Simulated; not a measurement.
# BGeP (triplet): PBE, r2SCAN, PBE0, B3LYP, wB97X-V over vertical spin and charge gaps and displaced geometries, cc-pVDZ, part 2 of 3

Gaussian basis; cc-pVDZ, all electrons in the functionals. Earlier steps stand in the parts before.

**17. PBE0, charge 0, singlet**

in.yaml reads:

```yaml
crystal:
  periodic: [false, false, false]
  atoms:
    - {symbol: B, position_ang: [0.000000, -1.356815, -0.905184]}
    - {symbol: Ge, position_ang: [0.000000, 0.055950, 0.757740]}
    - {symbol: P, position_ang: [0.000000, 0.342363, -1.461116]}
basis:
  gaussian: {orbitals: cc-pVDZ}
magnetization: {spin_polarized: true, initial_magnetization: 0}
hamiltonian: {xc: {name: PBE0}}
output: {forces: true, orbitals: {seedname: orbitals}}
```

The run is started by

```
$ dft run in.yaml --threads 1 --pin off --events-out ev --progress --plain --max-ram 2393MiB
```

Output:

```text
Functional definition: PBE0
  name "PBE0"
  cite "Adamo & Barone, J. Chem. Phys. 110, 6158 (1999) doi:10.1063/1.478522"
  cite "Perdew, Burke & Ernzerhof, Phys. Rev. Lett. 77, 3865 (1996) doi:10.1103/PhysRevLett.77.3865"
  parent pbe
  parameter a = 0.25
  parameter kappa = 0.804
  parameter beta = 0.06672455060314922
  exchange = (1 - a)*pbe_x(kappa = kappa, mu = beta*pi^2/3) + a*exact_x
  correlation = pbe_c(beta = beta)
654 factors; integrals over basis functions are off by at most 7.8e-4 eV
mean field evaluation 1: about -66465.8577 eV, gradient 1.6e1 eV
mean field evaluation 2: about -66456.9304 eV, gradient 3.5e1 eV
mean field evaluation 4: about -66467.7957 eV, gradient 2.1e0 eV
mean field evaluation 8: about -66467.8892 eV, gradient 3.4e-2 eV
mean field evaluation 16: about -66467.8892 eV, gradient 2.7e-5 eV
mean field evaluation 32: about -66467.8955 eV, gradient 1.6e0 eV
mean field evaluation 64: about -66467.8158 eV, gradient 1.2e0 eV
mean field -66468.03891011 eV, -2442.6553762917 hartree, gradient 2.5e-5 eV, S^2 0.599777; 5 other end points of the search recorded, 0 dependent functions left out
the calculation of the forces begins
reference -66468.03893049 eV, -2442.6553770406 hartree; 26, 26 occupied and 33, 33 virtual orbitals, 654 factors
Total energy: -66468.03893049 eV, -2442.6553770406 hartree
Atom 0 at     0.000000    -1.356815    -0.905184 Å, force     0.000000     1.269051     0.803290 eV/Å
Atom 1 at     0.000000     0.055950     0.757740 Å, force     0.000000    -1.026994     0.727318 eV/Å
Atom 2 at     0.000000     0.342363    -1.461116 Å, force    -0.000000    -0.242057    -1.530608 eV/Å
Dipole moment:    -0.000000     0.099484     0.146064 e Å
```

Run time: 8.5 s. Hardware: 1 thread of Arm Neoverse V2, shared host.

From the report: ⟨S²⟩ of the determinant 0.600 (pure singlet: 0.00). The determinant is far from a pure spin state, so its energy mixes those of several spin states (harmless only where they are near-degenerate, as at dissociation).

From charge 0, triplet: -4.5 kcal/mol.

**18. PBE0, charge 0, quintet**

in.yaml: that of step 17 with these lines changed.

```diff
@@ -8,4 +8,4 @@
   gaussian: {orbitals: cc-pVDZ}
-magnetization: {spin_polarized: true, initial_magnetization: 0}
+magnetization: {spin_polarized: true, initial_magnetization: 4}
 hamiltonian: {xc: {name: PBE0}}
-output: {forces: true, orbitals: {seedname: orbitals}}
+output: {orbitals: {seedname: orbitals}}
```

Same command.

Output (excerpt; [...] marks lines left out):

```text
Functional definition: PBE0
  name "PBE0"
  cite "Adamo & Barone, J. Chem. Phys. 110, 6158 (1999) doi:10.1063/1.478522"
  cite "Perdew, Burke & Ernzerhof, Phys. Rev. Lett. 77, 3865 (1996) doi:10.1103/PhysRevLett.77.3865"
  parent pbe
[...]
654 factors; integrals over basis functions are off by at most 7.8e-4 eV
[...]
mean field -66465.26367770 eV, -2442.5533883815 hartree, gradient 1.1e-5 eV, S^2 6.008451; 3 other end points of the search recorded, 0 dependent functions left out
reference -66465.26369957 eV, -2442.5533891855 hartree; 28, 24 occupied and 31, 35 virtual orbitals, 654 factors
Total energy: -66465.26369957 eV, -2442.5533891855 hartree
```

Wall time 3.8 s (1 thread of Arm Neoverse V2, shared host).

From the report: ⟨S²⟩ of the determinant 6.008 (pure quintet: 6.00).

From charge 0, triplet: +59.5 kcal/mol.

The fields below are evaluated on a grid from the run's orbitals.

Frontier orbitals at PBE0/cc-pVDZ (alpha spin), with the share of their density that lies nearest to each atom:

```csv
orbital,energy (eV),lies on
HOMO,-4.64,Ge2 71 %; P3 25 %
LUMO,-1.68,B1 66 %; P3 27 %; Ge2 6 %
```

ELF in a plane through or near 3 of the atoms.

Ten even steps from ' ' (0.00) to '@' (0.95):
```
                                                        
                ..::--::::..                            
            ..::==******++--..                          
          ..==##%%@@@@@@%%##++::..                      
          ::++%%@@@@@@@@@@%%**==::....                  
        ..--**%%@@@@@@%%%%%%##++==------::....          
          ::++##%%%%++::..++####**++======--::..        
          ..--++##**..%%##::####++--::----====--..      
            ..==**##==--::==##++::::::::::--====::      
            ..--**%%@@%%%%**++::::**##**--::==++--..    
            ..==**##**++==++==::::##****==::==++--..    
          ..--++++::==##::::**==::::==--::--++++--..    
          ::==##**..**##++::****==::::::--==++==::      
        ..--**%%%%++::..::++%%##**++++++++++==::..      
        ..--**%%@@%%##****%%%%**++++++++==--::..        
          ::==##%%@@@@@@%%##**==::::::::....            
          ..::==**########**==::....                    
              ..::--------::..                          
                  ........                              
                                                        
```
The map spans 7.9 Å across and 7.0 Å up, centred on the molecule. Atoms in the plane (x, y in Å): B1 (-0.6, 0.9), Ge2 (1.3, -0.1), P3 (-0.7, -0.9).

On the surface of density 0.002 e/bohr³ the electrostatic potential runs from -0.35 V near P3 to 1.44 V near Ge2.

The spin density lies nearest to Ge2 45 %; B1 32 %; P3 23 %.

**19. PBE0, charge 1, doublet**

in.yaml: that of step 18 with these lines changed.

```diff
@@ -8,3 +8,4 @@
   gaussian: {orbitals: cc-pVDZ}
-magnetization: {spin_polarized: true, initial_magnetization: 4}
+total_charge: 1
+magnetization: {spin_polarized: true, initial_magnetization: 1}
 hamiltonian: {xc: {name: PBE0}}
```

Same command.

Output (excerpt; [...] marks lines left out):

```text
Functional definition: PBE0
  name "PBE0"
  cite "Adamo & Barone, J. Chem. Phys. 110, 6158 (1999) doi:10.1063/1.478522"
  cite "Perdew, Burke & Ernzerhof, Phys. Rev. Lett. 77, 3865 (1996) doi:10.1103/PhysRevLett.77.3865"
  parent pbe
[...]
654 factors; integrals over basis functions are off by at most 7.8e-4 eV
[...]
mean field -66459.68559980 eV, -2442.3483977997 hartree, gradient 1.4e-5 eV, S^2 0.843978; 4 other end points of the search recorded, 0 dependent functions left out
reference -66459.68562128 eV, -2442.3483985892 hartree; 26, 25 occupied and 33, 34 virtual orbitals, 654 factors
Total energy: -66459.68562128 eV, -2442.3483985892 hartree
```

Run time: 3.7 s. Hardware: 1 thread of Arm Neoverse V2, shared host.

From the report: ⟨S²⟩ of the determinant 0.844 (pure doublet: 0.75).

From charge 0, triplet: +188.2 kcal/mol.

**20. PBE0, charge 1, quartet**

in.yaml: that of step 19 with these lines changed.

```diff
@@ -9,3 +9,3 @@
 total_charge: 1
-magnetization: {spin_polarized: true, initial_magnetization: 1}
+magnetization: {spin_polarized: true, initial_magnetization: 3}
 hamiltonian: {xc: {name: PBE0}}
```

Same command.

Output (excerpt; [...] marks lines left out):

```text
Functional definition: PBE0
  name "PBE0"
  cite "Adamo & Barone, J. Chem. Phys. 110, 6158 (1999) doi:10.1063/1.478522"
  cite "Perdew, Burke & Ernzerhof, Phys. Rev. Lett. 77, 3865 (1996) doi:10.1103/PhysRevLett.77.3865"
  parent pbe
[...]
654 factors; integrals over basis functions are off by at most 7.8e-4 eV
[...]
mean field -66458.52946780 eV, -2442.3059107326 hartree, gradient 1.2e-5 eV, S^2 3.763226; 1 other end points of the search recorded, 0 dependent functions left out
reference -66458.52949148 eV, -2442.3059116026 hartree; 27, 24 occupied and 32, 35 virtual orbitals, 654 factors
Total energy: -66458.52949148 eV, -2442.3059116026 hartree
```

It took 3.3 s on 1 thread of Arm Neoverse V2, shared host.

From the report: ⟨S²⟩ of the determinant 3.763 (pure quartet: 3.75).

From charge 0, triplet: +214.8 kcal/mol.

**21. PBE0, displaced geometry v1**

in.yaml reads:

```yaml
crystal:
  periodic: [false, false, false]
  atoms:
    - {symbol: B, position_ang: [-0.012229, -1.358252, -0.883550]}
    - {symbol: Ge, position_ang: [-0.013062, 0.038371, 0.768221]}
    - {symbol: P, position_ang: [0.034902, 0.384094, -1.493248]}
basis:
  gaussian: {orbitals: cc-pVDZ}
magnetization: {spin_polarized: true, initial_magnetization: 2}
hamiltonian: {xc: {name: PBE0}}
output: {orbitals: {seedname: orbitals}}
```

Launched as before.

Output (excerpt; [...] marks lines left out):

```text
Functional definition: PBE0
  name "PBE0"
  cite "Adamo & Barone, J. Chem. Phys. 110, 6158 (1999) doi:10.1063/1.478522"
  cite "Perdew, Burke & Ernzerhof, Phys. Rev. Lett. 77, 3865 (1996) doi:10.1103/PhysRevLett.77.3865"
  parent pbe
[...]
654 factors; integrals over basis functions are off by at most 8.4e-4 eV
[...]
mean field -66467.82257986 eV, -2442.6474263017 hartree, gradient 1.6e-5 eV, S^2 2.014696; 2 other end points of the search recorded, 0 dependent functions left out
reference -66467.82259981 eV, -2442.6474270347 hartree; 27, 25 occupied and 32, 34 virtual orbitals, 654 factors
Total energy: -66467.82259981 eV, -2442.6474270347 hartree
```

Wall time 3 s (1 thread of Arm Neoverse V2, shared host).

From the report: ⟨S²⟩ of the determinant 2.015 (pure triplet: 2.00).

From charge 0, triplet: +0.5 kcal/mol.

The fields below are evaluated on a grid from the run's orbitals.

Frontier orbitals at PBE0/cc-pVDZ (alpha spin), with the share of their density that lies nearest to each atom:

```
orbital  energy (eV)                     lies on
   HOMO        -6.05  Ge2 40 %; B1 38 %; P3 22 %
   LUMO        -2.51           Ge2 65 %; P3 31 %
```

ELF in a plane through or near 3 of the atoms.

Ten even steps from '0' (0.00) to '9' (0.96):
```
0000000000000000000000000000
0000000000000000000000000000
0000001122221100000000000000
0000024677765432111111100000
0000247899887653222333210000
0001479999878876555677753100
0002589996324887655678886310
0002589963792486422247999630
0001468862561464156534899841
0001246775214652274534899851
0000123578887763146525899841
0000012468742475322237999730
0000012577349157655679997520
0000014689732367545777764200
0000024799988886433455431000
0000014799999975210111100000
0000003689999863100000000000
0000000246776531000000000000
0000000012333210000000000000
0000000000000000000000000000
```
The map spans 7.9 Å across and 7.2 Å up, centred on the molecule. Atoms in the plane (x, y in Å): B1 (-0.5, -1.0), Ge2 (1.3, 0.2), P3 (-0.8, 0.8).

log10 of the density (e/Å³) in the same plane.

Ten even steps from ' ' (-4.0) to '@' (2.1):
```
                ..............                          
          ....::::::::::::::::::............            
        ..::::::------------::::::::::::::......        
    ....::::----============------------::::::::....    
    ..::::----====++++++++========------------::::....  
  ....::--====++++++****++++++++============----::::::..
  ..::::--====++************++++++++++++++====----::::..
  ..::----==++++**##@@@@##**************++++++==----::::
  ..::----==++++****##%%**********%%%%%%##**++====----::
  ..::::--====++++**************##@@@@@@##**++++==----::
  ....::----==++++****************%%%%%%##**++====----::
    ..::----====++++****************##****++++====--::::
    ..::::--====++++**##%%****++++++++++++++====----::..
    ....::----==++++********++++++==========------::::..
    ....::----====++++++**++++++========--------::::....
      ..::::----====++++++++======--------::::::....    
      ....::::----============------::::::::::....      
        ....::::::------------::::::::........          
          ......::::::::::::::::::......                
              ....................                      
```
The map spans 7.9 Å across and 7.2 Å up, centred on the molecule. Atoms in the plane (x, y in Å): B1 (-0.5, -1.0), Ge2 (1.3, 0.2), P3 (-0.8, 0.8).

On the surface of density 0.002 e/bohr³ the electrostatic potential runs from -0.33 V near B1 to 1.26 V near Ge2.

The spin density lies nearest to B1 61 %; Ge2 23 %; P3 16 %.

**22. PBE0, displaced geometry v2**

in.yaml reads:

```yaml
crystal:
  periodic: [false, false, false]
  atoms:
    - {symbol: B, position_ang: [0.128556, -1.355620, -0.913468]}
    - {symbol: Ge, position_ang: [-0.036318, 0.065518, 0.761049]}
    - {symbol: P, position_ang: [0.040302, 0.319508, -1.465987]}
basis:
  gaussian: {orbitals: cc-pVDZ}
magnetization: {spin_polarized: true, initial_magnetization: 2}
hamiltonian: {xc: {name: PBE0}}
output: {orbitals: {seedname: orbitals}}
```

Same command.

Output (excerpt; [...] marks lines left out):

```text
Functional definition: PBE0
  name "PBE0"
  cite "Adamo & Barone, J. Chem. Phys. 110, 6158 (1999) doi:10.1063/1.478522"
  cite "Perdew, Burke & Ernzerhof, Phys. Rev. Lett. 77, 3865 (1996) doi:10.1103/PhysRevLett.77.3865"
  parent pbe
[...]
654 factors; integrals over basis functions are off by at most 7.9e-4 eV
[...]
mean field -66467.83375864 eV, -2442.6478371140 hartree, gradient 5.2e-5 eV, S^2 2.013550; 0 other end points of the search recorded, 0 dependent functions left out
reference -66467.83377864 eV, -2442.6478378493 hartree; 27, 25 occupied and 32, 34 virtual orbitals, 654 factors
Total energy: -66467.83377864 eV, -2442.6478378493 hartree
```

Wall time 2.7 s (1 thread of Arm Neoverse V2, shared host).

From the report: ⟨S²⟩ of the determinant 2.014 (pure triplet: 2.00).

From charge 0, triplet: +0.3 kcal/mol.

**23. B3LYP, charge 0, triplet**

in.yaml reads:

```yaml
crystal:
  periodic: [false, false, false]
  atoms:
    - {symbol: B, position_ang: [0.000000, -1.356815, -0.905184]}
    - {symbol: Ge, position_ang: [0.000000, 0.055950, 0.757740]}
    - {symbol: P, position_ang: [0.000000, 0.342363, -1.461116]}
basis:
  gaussian: {orbitals: cc-pVDZ}
magnetization: {spin_polarized: true, initial_magnetization: 2}
hamiltonian: {xc: {name: B3LYP}}
```

The command is unchanged.

Output (excerpt; [...] marks lines left out):

```text
Functional definition: B3LYP
  name "B3LYP"
  cite "Stephens, Devlin, Chabalowski & Frisch, J. Phys. Chem. 98, 11623 (1994) doi:10.1021/j100096a001"
  cite "Becke, Phys. Rev. A 38, 3098 (1988) doi:10.1103/PhysRevA.38.3098"
  cite "Lee, Yang & Parr, Phys. Rev. B 37, 785 (1988) doi:10.1103/PhysRevB.37.785"
  cite "Vosko, Wilk & Nusair, Can. J. Phys. 58, 1200 (1980) doi:10.1139/p80-159"
[...]
654 factors; integrals over basis functions are off by at most 7.8e-4 eV
[...]
mean field -66481.02367730 eV, -2443.1325576846 hartree, gradient 4.5e-5 eV, S^2 2.008543; 0 other end points of the search recorded, 0 dependent functions left out
reference -66481.02386429 eV, -2443.1325645560 hartree; 27, 25 occupied and 32, 34 virtual orbitals, 654 factors
Total energy: -66481.02386429 eV, -2443.1325645560 hartree
```

It took 2.7 s on 1 thread of Arm Neoverse V2, shared host.

From the report: ⟨S²⟩ of the determinant 2.009 (pure triplet: 2.00).

**24. B3LYP, charge 0, singlet**

in.yaml: that of step 23 with these lines changed.

```diff
@@ -8,3 +8,3 @@
   gaussian: {orbitals: cc-pVDZ}
-magnetization: {spin_polarized: true, initial_magnetization: 2}
+magnetization: {spin_polarized: true, initial_magnetization: 0}
 hamiltonian: {xc: {name: B3LYP}}
```

The command is unchanged.

Output (excerpt; [...] marks lines left out):

```text
Functional definition: B3LYP
  name "B3LYP"
  cite "Stephens, Devlin, Chabalowski & Frisch, J. Phys. Chem. 98, 11623 (1994) doi:10.1021/j100096a001"
  cite "Becke, Phys. Rev. A 38, 3098 (1988) doi:10.1103/PhysRevA.38.3098"
  cite "Lee, Yang & Parr, Phys. Rev. B 37, 785 (1988) doi:10.1103/PhysRevB.37.785"
  cite "Vosko, Wilk & Nusair, Can. J. Phys. 58, 1200 (1980) doi:10.1139/p80-159"
[...]
654 factors; integrals over basis functions are off by at most 7.8e-4 eV
[...]
mean field -66481.30606669 eV, -2443.1429353032 hartree, gradient 2.3e-5 eV, S^2 0.484442; 5 other end points of the search recorded, 0 dependent functions left out
reference -66481.30626008 eV, -2443.1429424101 hartree; 26, 26 occupied and 33, 33 virtual orbitals, 654 factors
Total energy: -66481.30626008 eV, -2443.1429424101 hartree
```

Wall time 6 s (1 thread of Arm Neoverse V2, shared host).

From the report: ⟨S²⟩ of the determinant 0.484 (pure singlet: 0.00).

From charge 0, triplet: -6.5 kcal/mol.

**25. B3LYP, charge 0, quintet**

in.yaml: that of step 24 with these lines changed.

```diff
@@ -8,3 +8,3 @@
   gaussian: {orbitals: cc-pVDZ}
-magnetization: {spin_polarized: true, initial_magnetization: 0}
+magnetization: {spin_polarized: true, initial_magnetization: 4}
 hamiltonian: {xc: {name: B3LYP}}
```

Same command.

Output (excerpt; [...] marks lines left out):

```text
Functional definition: B3LYP
  name "B3LYP"
  cite "Stephens, Devlin, Chabalowski & Frisch, J. Phys. Chem. 98, 11623 (1994) doi:10.1021/j100096a001"
  cite "Becke, Phys. Rev. A 38, 3098 (1988) doi:10.1103/PhysRevA.38.3098"
  cite "Lee, Yang & Parr, Phys. Rev. B 37, 785 (1988) doi:10.1103/PhysRevB.37.785"
  cite "Vosko, Wilk & Nusair, Can. J. Phys. 58, 1200 (1980) doi:10.1139/p80-159"
[...]
654 factors; integrals over basis functions are off by at most 7.8e-4 eV
[...]
mean field -66478.28290790 eV, -2443.0318362667 hartree, gradient 4.6e-6 eV, S^2 6.006421; 6 other end points of the search recorded, 0 dependent functions left out
reference -66478.28309846 eV, -2443.0318432698 hartree; 28, 24 occupied and 31, 35 virtual orbitals, 654 factors
Total energy: -66478.28309846 eV, -2443.0318432698 hartree
```

Run time: 6.5 s. Hardware: 1 thread of Arm Neoverse V2, shared host.

From the report: ⟨S²⟩ of the determinant 6.006 (pure quintet: 6.00).

From charge 0, triplet: +63.2 kcal/mol.

**26. B3LYP, charge 1, doublet**

in.yaml: that of step 25 with these lines changed.

```diff
@@ -8,3 +8,4 @@
   gaussian: {orbitals: cc-pVDZ}
-magnetization: {spin_polarized: true, initial_magnetization: 4}
+total_charge: 1
+magnetization: {spin_polarized: true, initial_magnetization: 1}
 hamiltonian: {xc: {name: B3LYP}}
```

Launched as before.

Output (excerpt; [...] marks lines left out):

```text
Functional definition: B3LYP
  name "B3LYP"
  cite "Stephens, Devlin, Chabalowski & Frisch, J. Phys. Chem. 98, 11623 (1994) doi:10.1021/j100096a001"
  cite "Becke, Phys. Rev. A 38, 3098 (1988) doi:10.1103/PhysRevA.38.3098"
  cite "Lee, Yang & Parr, Phys. Rev. B 37, 785 (1988) doi:10.1103/PhysRevB.37.785"
  cite "Vosko, Wilk & Nusair, Can. J. Phys. 58, 1200 (1980) doi:10.1139/p80-159"
[...]
654 factors; integrals over basis functions are off by at most 7.8e-4 eV
[...]
mean field -66472.99764837 eV, -2442.8376065617 hartree, gradient 1.8e-5 eV, S^2 0.798794; 4 other end points of the search recorded, 0 dependent functions left out
reference -66472.99784581 eV, -2442.8376138173 hartree; 26, 25 occupied and 33, 34 virtual orbitals, 654 factors
Total energy: -66472.99784581 eV, -2442.8376138173 hartree
```

Run time: 3.8 s. Hardware: 1 thread of Arm Neoverse V2, shared host.

From the report: ⟨S²⟩ of the determinant 0.799 (pure doublet: 0.75).

From charge 0, triplet: +185.1 kcal/mol.

**27. B3LYP, charge 1, quartet**

in.yaml: that of step 26 with these lines changed.

```diff
@@ -9,3 +9,3 @@
 total_charge: 1
-magnetization: {spin_polarized: true, initial_magnetization: 1}
+magnetization: {spin_polarized: true, initial_magnetization: 3}
 hamiltonian: {xc: {name: B3LYP}}
```

Same command.

Output (excerpt; [...] marks lines left out):

```text
Functional definition: B3LYP
  name "B3LYP"
  cite "Stephens, Devlin, Chabalowski & Frisch, J. Phys. Chem. 98, 11623 (1994) doi:10.1021/j100096a001"
  cite "Becke, Phys. Rev. A 38, 3098 (1988) doi:10.1103/PhysRevA.38.3098"
  cite "Lee, Yang & Parr, Phys. Rev. B 37, 785 (1988) doi:10.1103/PhysRevB.37.785"
  cite "Vosko, Wilk & Nusair, Can. J. Phys. 58, 1200 (1980) doi:10.1139/p80-159"
[...]
654 factors; integrals over basis functions are off by at most 7.8e-4 eV
[...]
mean field -66471.68597645 eV, -2442.7894035075 hartree, gradient 1.6e-6 eV, S^2 3.758000; 1 other end points of the search recorded, 0 dependent functions left out
reference -66471.68617843 eV, -2442.7894109301 hartree; 27, 24 occupied and 32, 35 virtual orbitals, 654 factors
Total energy: -66471.68617843 eV, -2442.7894109301 hartree
```

Run time: 3.3 s. Hardware: 1 thread of Arm Neoverse V2, shared host.

From the report: ⟨S²⟩ of the determinant 3.758 (pure quartet: 3.75).

From charge 0, triplet: +215.3 kcal/mol.

**28. B3LYP, displaced geometry v1**

in.yaml reads:

```yaml
crystal:
  periodic: [false, false, false]
  atoms:
    - {symbol: B, position_ang: [-0.012229, -1.358252, -0.883550]}
    - {symbol: Ge, position_ang: [-0.013062, 0.038371, 0.768221]}
    - {symbol: P, position_ang: [0.034902, 0.384094, -1.493248]}
basis:
  gaussian: {orbitals: cc-pVDZ}
magnetization: {spin_polarized: true, initial_magnetization: 2}
hamiltonian: {xc: {name: B3LYP}}
```

Same command.

Output (excerpt; [...] marks lines left out):

```text
Functional definition: B3LYP
  name "B3LYP"
  cite "Stephens, Devlin, Chabalowski & Frisch, J. Phys. Chem. 98, 11623 (1994) doi:10.1021/j100096a001"
  cite "Becke, Phys. Rev. A 38, 3098 (1988) doi:10.1103/PhysRevA.38.3098"
  cite "Lee, Yang & Parr, Phys. Rev. B 37, 785 (1988) doi:10.1103/PhysRevB.37.785"
  cite "Vosko, Wilk & Nusair, Can. J. Phys. 58, 1200 (1980) doi:10.1139/p80-159"
[...]
654 factors; integrals over basis functions are off by at most 8.4e-4 eV
[...]
mean field -66481.02011427 eV, -2443.1324267457 hartree, gradient 4.6e-5 eV, S^2 2.008984; 0 other end points of the search recorded, 0 dependent functions left out
reference -66481.02030184 eV, -2443.1324336386 hartree; 27, 25 occupied and 32, 34 virtual orbitals, 654 factors
Total energy: -66481.02030184 eV, -2443.1324336386 hartree
```

Wall time 2.5 s (1 thread of Arm Neoverse V2, shared host).

From the report: ⟨S²⟩ of the determinant 2.009 (pure triplet: 2.00).

From charge 0, triplet: +0.1 kcal/mol.

(Part 2 of 3 ends here.)
